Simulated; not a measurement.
# GeOF (doublet): PBE, revPBE, r2SCAN, PBE0, B3LYP, wB97X-V over vertical spin and charge gaps and displaced geometries, cc-pVDZ, part 2 of 3

Gaussian basis; cc-pVDZ, all electrons in the functionals. Earlier steps stand in the parts before.

## (14) r2SCAN, displaced geometry v1

The input, in.yaml:

```yaml
crystal:
  periodic: [false, false, false]
  atoms:
    - {symbol: F, position_ang: [-0.031683, 0.508162, 1.505600]}
    - {symbol: O, position_ang: [-0.032516, 0.624166, -1.413476]}
    - {symbol: Ge, position_ang: [0.015448, -0.270382, -0.082451]}
basis:
  gaussian: {orbitals: cc-pVDZ}
magnetization: {spin_polarized: true, initial_magnetization: 1}
hamiltonian: {xc: {name: r2SCAN}}
```

Command:

```sh
$ dft run in.yaml --threads 1 --pin off --events-out ev --progress --plain --max-ram 2393MiB
```

The log of the run (excerpt; [...] marks lines left out):

```text
Functional definition: r2SCAN
  name "r2SCAN"
  cite "Furness, Kaplan, Ning, Perdew & Sun, J. Phys. Chem. Lett. 11, 8208 (2020) doi:10.1021/acs.jpclett.0c02405"
  cite "Furness, Kaplan, Ning, Perdew & Sun, J. Phys. Chem. Lett. 11, 9248 (2020) doi:10.1021/acs.jpclett.0c03077"
  parent r2scan
[...]
646 factors; their error is unknown
[...]
mean field -61278.26210590 eV, -2251.9345964938 hartree, gradient 8.7e-5 eV, S^2 0.757502; 0 other end points of the search recorded, 0 dependent functions left out
reference -61278.26211439 eV, -2251.9345968061 hartree; 25, 24 occupied and 30, 31 virtual orbitals, 646 factors
Total energy: -61278.26211439 eV, -2251.9345968061 hartree
```

Wall time 6.5 s (1 thread of Arm Neoverse N1, shared host).

From the report: ⟨S²⟩ of the determinant 0.758 (pure doublet: 0.75).

From charge 0, doublet: +0.108 eV.

## (15) r2SCAN, displaced geometry v2

The input, in.yaml:

```yaml
crystal:
  periodic: [false, false, false]
  atoms:
    - {symbol: F, position_ang: [0.084066, 0.549880, 1.463631]}
    - {symbol: O, position_ang: [-0.080809, 0.690400, -1.432698]}
    - {symbol: Ge, position_ang: [-0.004188, -0.295881, -0.067240]}
basis:
  gaussian: {orbitals: cc-pVDZ}
magnetization: {spin_polarized: true, initial_magnetization: 1}
hamiltonian: {xc: {name: r2SCAN}}
```

The command is unchanged.

The log of the run (excerpt; [...] marks lines left out):

```text
Functional definition: r2SCAN
  name "r2SCAN"
  cite "Furness, Kaplan, Ning, Perdew & Sun, J. Phys. Chem. Lett. 11, 8208 (2020) doi:10.1021/acs.jpclett.0c02405"
  cite "Furness, Kaplan, Ning, Perdew & Sun, J. Phys. Chem. Lett. 11, 9248 (2020) doi:10.1021/acs.jpclett.0c03077"
  parent r2scan
[...]
646 factors; their error is unknown
[...]
mean field -61278.37881580 eV, -2251.9388855035 hartree, gradient 2.6e-5 eV, S^2 0.760625; 5 other end points of the search recorded, 0 dependent functions left out
reference -61278.37882413 eV, -2251.9388858098 hartree; 25, 24 occupied and 30, 31 virtual orbitals, 646 factors
Total energy: -61278.37882413 eV, -2251.9388858098 hartree
```

Wall time 14 s (1 thread of Arm Neoverse N1, shared host).

From the report: ⟨S²⟩ of the determinant 0.761 (pure doublet: 0.75).

From charge 0, doublet: -0.009 eV.

## (16) PBE0, charge 0, doublet

The input, in.yaml:

```yaml
crystal:
  periodic: [false, false, false]
  atoms:
    - {symbol: F, position_ang: [0.000000, 0.534894, 1.467658]}
    - {symbol: O, position_ang: [0.000000, 0.667041, -1.440265]}
    - {symbol: Ge, position_ang: [0.000000, -0.286817, -0.066627]}
basis:
  gaussian: {orbitals: cc-pVDZ}
magnetization: {spin_polarized: true, initial_magnetization: 1}
hamiltonian: {xc: {name: PBE0}}
output: {orbitals: {seedname: orbitals}}
```

Same command.

The log of the run (excerpt; [...] marks lines left out):

```text
Functional definition: PBE0
  name "PBE0"
  cite "Adamo & Barone, J. Chem. Phys. 110, 6158 (1999) doi:10.1063/1.478522"
  cite "Perdew, Burke & Ernzerhof, Phys. Rev. Lett. 77, 3865 (1996) doi:10.1103/PhysRevLett.77.3865"
  parent pbe
[...]
588 factors; integrals over basis functions are off by at most 5.8e-4 eV
[...]
mean field -61268.72611952 eV, -2251.5841554583 hartree, gradient 7.0e-5 eV, S^2 0.761271; 3 other end points of the search recorded, 0 dependent functions left out
reference -61268.72613800 eV, -2251.5841561373 hartree; 25, 24 occupied and 30, 31 virtual orbitals, 588 factors
Total energy: -61268.72613800 eV, -2251.5841561373 hartree
```

Run time: 4.9 s. Hardware: 1 thread of Arm Neoverse N1, shared host.

From the report: ⟨S²⟩ of the determinant 0.761 (pure doublet: 0.75).

## (17) PBE0, charge 0, quartet

Changes to in.yaml since step 16:

```diff
@@ -8,3 +8,3 @@
   gaussian: {orbitals: cc-pVDZ}
-magnetization: {spin_polarized: true, initial_magnetization: 1}
+magnetization: {spin_polarized: true, initial_magnetization: 3}
 hamiltonian: {xc: {name: PBE0}}
```

Same command.

The log of the run (excerpt; [...] marks lines left out):

```text
Functional definition: PBE0
  name "PBE0"
  cite "Adamo & Barone, J. Chem. Phys. 110, 6158 (1999) doi:10.1063/1.478522"
  cite "Perdew, Burke & Ernzerhof, Phys. Rev. Lett. 77, 3865 (1996) doi:10.1103/PhysRevLett.77.3865"
  parent pbe
[...]
588 factors; integrals over basis functions are off by at most 5.8e-4 eV
[...]
mean field -61264.89948526 eV, -2251.4435292428 hartree, gradient 8.1e-7 eV, S^2 3.755234; 2 other end points of the search recorded, 0 dependent functions left out
reference -61264.89950618 eV, -2251.4435300116 hartree; 26, 23 occupied and 29, 32 virtual orbitals, 588 factors
Total energy: -61264.89950618 eV, -2251.4435300116 hartree
```

It took 11 s on 1 thread of Arm Neoverse N1, shared host.

From the report: ⟨S²⟩ of the determinant 3.755 (pure quartet: 3.75).

From charge 0, doublet: +3.827 eV.

## (18) PBE0, charge 1, singlet

Changes to in.yaml since step 17:

```diff
@@ -8,3 +8,4 @@
   gaussian: {orbitals: cc-pVDZ}
-magnetization: {spin_polarized: true, initial_magnetization: 3}
+total_charge: 1
+magnetization: {spin_polarized: true, initial_magnetization: 0}
 hamiltonian: {xc: {name: PBE0}}
```

Launched as before.

The log of the run (excerpt; [...] marks lines left out):

```text
Functional definition: PBE0
  name "PBE0"
  cite "Adamo & Barone, J. Chem. Phys. 110, 6158 (1999) doi:10.1063/1.478522"
  cite "Perdew, Burke & Ernzerhof, Phys. Rev. Lett. 77, 3865 (1996) doi:10.1103/PhysRevLett.77.3865"
  parent pbe
[...]
587 factors; integrals over basis functions are off by at most 5.8e-4 eV
[...]
mean field -61257.75550383 eV, -2251.1809927677 hartree, gradient 2.6e-5 eV, S^2 0.703062; 7 other end points of the search recorded, 0 dependent functions left out
reference -61257.75552206 eV, -2251.1809934379 hartree; 24, 24 occupied and 31, 31 virtual orbitals, 587 factors
Total energy: -61257.75552206 eV, -2251.1809934379 hartree
```

It took 15 s on 1 thread of Arm Neoverse N1, shared host.

From the report: ⟨S²⟩ of the determinant 0.703 (pure singlet: 0.00). The determinant is far from a pure spin state, so its energy mixes those of several spin states (harmless only where they are near-degenerate, as at dissociation).

From charge 0, doublet: +10.971 eV.

## (19) PBE0, charge 1, triplet

Changes to in.yaml since step 18:

```diff
@@ -9,4 +9,4 @@
 total_charge: 1
-magnetization: {spin_polarized: true, initial_magnetization: 0}
+magnetization: {spin_polarized: true, initial_magnetization: 2}
 hamiltonian: {xc: {name: PBE0}}
-output: {orbitals: {seedname: orbitals}}
+output: {forces: true, orbitals: {seedname: orbitals}}
```

Launched as before.

The log of the run:

```text
Functional definition: PBE0
  name "PBE0"
  cite "Adamo & Barone, J. Chem. Phys. 110, 6158 (1999) doi:10.1063/1.478522"
  cite "Perdew, Burke & Ernzerhof, Phys. Rev. Lett. 77, 3865 (1996) doi:10.1103/PhysRevLett.77.3865"
  parent pbe
  parameter a = 0.25
  parameter kappa = 0.804
  parameter beta = 0.06672455060314922
  exchange = (1 - a)*pbe_x(kappa = kappa, mu = beta*pi^2/3) + a*exact_x
  correlation = pbe_c(beta = beta)
587 factors; integrals over basis functions are off by at most 5.8e-4 eV
mean field evaluation 1: about -61244.5083 eV, gradient 5.9e1 eV
mean field evaluation 2: about -61143.4938 eV, gradient 1.6e2 eV
mean field evaluation 4: about -61256.2112 eV, gradient 1.8e1 eV
mean field evaluation 8: about -61257.5306 eV, gradient 1.6e-1 eV
mean field evaluation 16: about -61257.5309 eV, gradient 4.6e-4 eV
mean field evaluation 32: about -61257.5309 eV, gradient 6.6e-6 eV
mean field -61257.53091757 eV, -2251.1727393748 hartree, gradient 6.6e-6 eV, S^2 2.008376; 1 other end points of the search recorded, 0 dependent functions left out
the calculation of the forces begins
reference -61257.53093554 eV, -2251.1727400355 hartree; 25, 23 occupied and 30, 32 virtual orbitals, 587 factors
Total energy: -61257.53093554 eV, -2251.1727400355 hartree
Atom 0 at     0.000000     0.534894     1.467658 Å, force    -0.000000    -0.255578    -0.861025 eV/Å
Atom 1 at     0.000000     0.667041    -1.440265 Å, force    -0.000000     2.701475    -3.559717 eV/Å
Atom 2 at     0.000000    -0.286817    -0.066627 Å, force     0.000000    -2.445897     4.420742 eV/Å
Dipole moment:     0.000000    -0.459173    -0.284007 e Å
```

It took 7 s on 1 thread of Arm Neoverse N1, shared host.

From the report: ⟨S²⟩ of the determinant 2.008 (pure triplet: 2.00).

From charge 0, doublet: +11.195 eV.

## (20) PBE0, displaced geometry v1

The input, in.yaml:

```yaml
crystal:
  periodic: [false, false, false]
  atoms:
    - {symbol: F, position_ang: [-0.031683, 0.508162, 1.505600]}
    - {symbol: O, position_ang: [-0.032516, 0.624166, -1.413476]}
    - {symbol: Ge, position_ang: [0.015448, -0.270382, -0.082451]}
basis:
  gaussian: {orbitals: cc-pVDZ}
magnetization: {spin_polarized: true, initial_magnetization: 1}
hamiltonian: {xc: {name: PBE0}}
output: {orbitals: {seedname: orbitals}}
```

Launched as before.

The log of the run (excerpt; [...] marks lines left out):

```text
Functional definition: PBE0
  name "PBE0"
  cite "Adamo & Barone, J. Chem. Phys. 110, 6158 (1999) doi:10.1063/1.478522"
  cite "Perdew, Burke & Ernzerhof, Phys. Rev. Lett. 77, 3865 (1996) doi:10.1103/PhysRevLett.77.3865"
  parent pbe
[...]
591 factors; integrals over basis functions are off by at most 5.7e-4 eV
[...]
mean field -61268.61227529 eV, -2251.5799717601 hartree, gradient 3.7e-5 eV, S^2 0.758509; 0 other end points of the search recorded, 0 dependent functions left out
reference -61268.61229409 eV, -2251.5799724508 hartree; 25, 24 occupied and 30, 31 virtual orbitals, 591 factors
Total energy: -61268.61229409 eV, -2251.5799724508 hartree
```

Run time: 4 s. Hardware: 1 thread of Arm Neoverse N1, shared host.

From the report: ⟨S²⟩ of the determinant 0.759 (pure doublet: 0.75).

From charge 0, doublet: +0.114 eV.

## (21) PBE0, displaced geometry v2

The input, in.yaml:

```yaml
crystal:
  periodic: [false, false, false]
  atoms:
    - {symbol: F, position_ang: [0.084066, 0.549880, 1.463631]}
    - {symbol: O, position_ang: [-0.080809, 0.690400, -1.432698]}
    - {symbol: Ge, position_ang: [-0.004188, -0.295881, -0.067240]}
basis:
  gaussian: {orbitals: cc-pVDZ}
magnetization: {spin_polarized: true, initial_magnetization: 1}
hamiltonian: {xc: {name: PBE0}}
output: {orbitals: {seedname: orbitals}}
```

Launched as before.

The log of the run (excerpt; [...] marks lines left out):

```text
Functional definition: PBE0
  name "PBE0"
  cite "Adamo & Barone, J. Chem. Phys. 110, 6158 (1999) doi:10.1063/1.478522"
  cite "Perdew, Burke & Ernzerhof, Phys. Rev. Lett. 77, 3865 (1996) doi:10.1103/PhysRevLett.77.3865"
  parent pbe
[...]
588 factors; integrals over basis functions are off by at most 5.9e-4 eV
[...]
mean field -61268.73761788 eV, -2251.5845780153 hartree, gradient 2.5e-5 eV, S^2 0.762111; 3 other end points of the search recorded, 0 dependent functions left out
reference -61268.73763627 eV, -2251.5845786909 hartree; 25, 24 occupied and 30, 31 virtual orbitals, 588 factors
Total energy: -61268.73763627 eV, -2251.5845786909 hartree
```

Run time: 5.5 s. Hardware: 1 thread of Arm Neoverse N1, shared host.

From the report: ⟨S²⟩ of the determinant 0.762 (pure doublet: 0.75).

From charge 0, doublet: -0.011 eV.

## (22) B3LYP, charge 0, doublet

The input, in.yaml:

```yaml
crystal:
  periodic: [false, false, false]
  atoms:
    - {symbol: F, position_ang: [0.000000, 0.534894, 1.467658]}
    - {symbol: O, position_ang: [0.000000, 0.667041, -1.440265]}
    - {symbol: Ge, position_ang: [0.000000, -0.286817, -0.066627]}
basis:
  gaussian: {orbitals: cc-pVDZ}
magnetization: {spin_polarized: true, initial_magnetization: 1}
hamiltonian: {xc: {name: B3LYP}}
```

Same command.

The log of the run (excerpt; [...] marks lines left out):

```text
Functional definition: B3LYP
  name "B3LYP"
  cite "Stephens, Devlin, Chabalowski & Frisch, J. Phys. Chem. 98, 11623 (1994) doi:10.1021/j100096a001"
  cite "Becke, Phys. Rev. A 38, 3098 (1988) doi:10.1103/PhysRevA.38.3098"
  cite "Lee, Yang & Parr, Phys. Rev. B 37, 785 (1988) doi:10.1103/PhysRevB.37.785"
  cite "Vosko, Wilk & Nusair, Can. J. Phys. 58, 1200 (1980) doi:10.1139/p80-159"
[...]
588 factors; integrals over basis functions are off by at most 5.8e-4 eV
[...]
mean field -61281.85422840 eV, -2252.0666045610 hartree, gradient 1.6e-5 eV, S^2 0.758573; 3 other end points of the search recorded, 0 dependent functions left out
reference -61281.85439287 eV, -2252.0666106053 hartree; 25, 24 occupied and 30, 31 virtual orbitals, 588 factors
Total energy: -61281.85439287 eV, -2252.0666106053 hartree
```

Wall time 5 s (1 thread of Arm Neoverse N1, shared host).

From the report: ⟨S²⟩ of the determinant 0.759 (pure doublet: 0.75).

## (23) B3LYP, charge 0, quartet

Changes to in.yaml since step 22:

```diff
@@ -8,3 +8,3 @@
   gaussian: {orbitals: cc-pVDZ}
-magnetization: {spin_polarized: true, initial_magnetization: 1}
+magnetization: {spin_polarized: true, initial_magnetization: 3}
 hamiltonian: {xc: {name: B3LYP}}
```

Same command.

The log of the run (excerpt; [...] marks lines left out):

```text
Functional definition: B3LYP
  name "B3LYP"
  cite "Stephens, Devlin, Chabalowski & Frisch, J. Phys. Chem. 98, 11623 (1994) doi:10.1021/j100096a001"
  cite "Becke, Phys. Rev. A 38, 3098 (1988) doi:10.1103/PhysRevA.38.3098"
  cite "Lee, Yang & Parr, Phys. Rev. B 37, 785 (1988) doi:10.1103/PhysRevB.37.785"
  cite "Vosko, Wilk & Nusair, Can. J. Phys. 58, 1200 (1980) doi:10.1139/p80-159"
[...]
588 factors; integrals over basis functions are off by at most 5.8e-4 eV
[...]
mean field -61277.77391542 eV, -2251.9166558245 hartree, gradient 4.5e-6 eV, S^2 3.755082; 2 other end points of the search recorded, 0 dependent functions left out
reference -61277.77408417 eV, -2251.9166620263 hartree; 26, 23 occupied and 29, 32 virtual orbitals, 588 factors
Total energy: -61277.77408417 eV, -2251.9166620263 hartree
```

Wall time 13 s (1 thread of Arm Neoverse N1, shared host).

From the report: ⟨S²⟩ of the determinant 3.755 (pure quartet: 3.75).

From charge 0, doublet: +4.080 eV.

## (24) B3LYP, charge 1, singlet

Changes to in.yaml since step 23:

```diff
@@ -8,3 +8,4 @@
   gaussian: {orbitals: cc-pVDZ}
-magnetization: {spin_polarized: true, initial_magnetization: 3}
+total_charge: 1
+magnetization: {spin_polarized: true, initial_magnetization: 0}
 hamiltonian: {xc: {name: B3LYP}}
```

Same command.

The log of the run (excerpt; [...] marks lines left out):

```text
Functional definition: B3LYP
  name "B3LYP"
  cite "Stephens, Devlin, Chabalowski & Frisch, J. Phys. Chem. 98, 11623 (1994) doi:10.1021/j100096a001"
  cite "Becke, Phys. Rev. A 38, 3098 (1988) doi:10.1103/PhysRevA.38.3098"
  cite "Lee, Yang & Parr, Phys. Rev. B 37, 785 (1988) doi:10.1103/PhysRevB.37.785"
  cite "Vosko, Wilk & Nusair, Can. J. Phys. 58, 1200 (1980) doi:10.1139/p80-159"
[...]
587 factors; integrals over basis functions are off by at most 5.8e-4 eV
[...]
mean field -61270.81700969 eV, -2251.6609942547 hartree, gradient 1.5e-5 eV, S^2 0.615602; 7 other end points of the search recorded, 0 dependent functions left out
reference -61270.81716639 eV, -2251.6610000135 hartree; 24, 24 occupied and 31, 31 virtual orbitals, 587 factors
Total energy: -61270.81716639 eV, -2251.6610000135 hartree
```

It took 16 s on 1 thread of Arm Neoverse N1, shared host.

From the report: ⟨S²⟩ of the determinant 0.616 (pure singlet: 0.00). The determinant is far from a pure spin state, so its energy mixes those of several spin states (harmless only where they are near-degenerate, as at dissociation).

From charge 0, doublet: +11.037 eV.

## (25) B3LYP, charge 1, triplet

Changes to in.yaml since step 24:

```diff
@@ -9,3 +9,3 @@
 total_charge: 1
-magnetization: {spin_polarized: true, initial_magnetization: 0}
+magnetization: {spin_polarized: true, initial_magnetization: 2}
 hamiltonian: {xc: {name: B3LYP}}
```

The command is unchanged.

The log of the run (excerpt; [...] marks lines left out):

```text
Functional definition: B3LYP
  name "B3LYP"
  cite "Stephens, Devlin, Chabalowski & Frisch, J. Phys. Chem. 98, 11623 (1994) doi:10.1021/j100096a001"
  cite "Becke, Phys. Rev. A 38, 3098 (1988) doi:10.1103/PhysRevA.38.3098"
  cite "Lee, Yang & Parr, Phys. Rev. B 37, 785 (1988) doi:10.1103/PhysRevB.37.785"
  cite "Vosko, Wilk & Nusair, Can. J. Phys. 58, 1200 (1980) doi:10.1139/p80-159"
[...]
587 factors; integrals over basis functions are off by at most 5.8e-4 eV
[...]
mean field -61270.53713304 eV, -2251.6507089773 hartree, gradient 2.3e-6 eV, S^2 2.007659; 1 other end points of the search recorded, 0 dependent functions left out
reference -61270.53728875 eV, -2251.6507146999 hartree; 25, 23 occupied and 30, 32 virtual orbitals, 587 factors
Total energy: -61270.53728875 eV, -2251.6507146999 hartree
```

Run time: 6.5 s. Hardware: 1 thread of Arm Neoverse N1, shared host.

From the report: ⟨S²⟩ of the determinant 2.008 (pure triplet: 2.00).

From charge 0, doublet: +11.317 eV.

(Continued in part 3 of 3.)
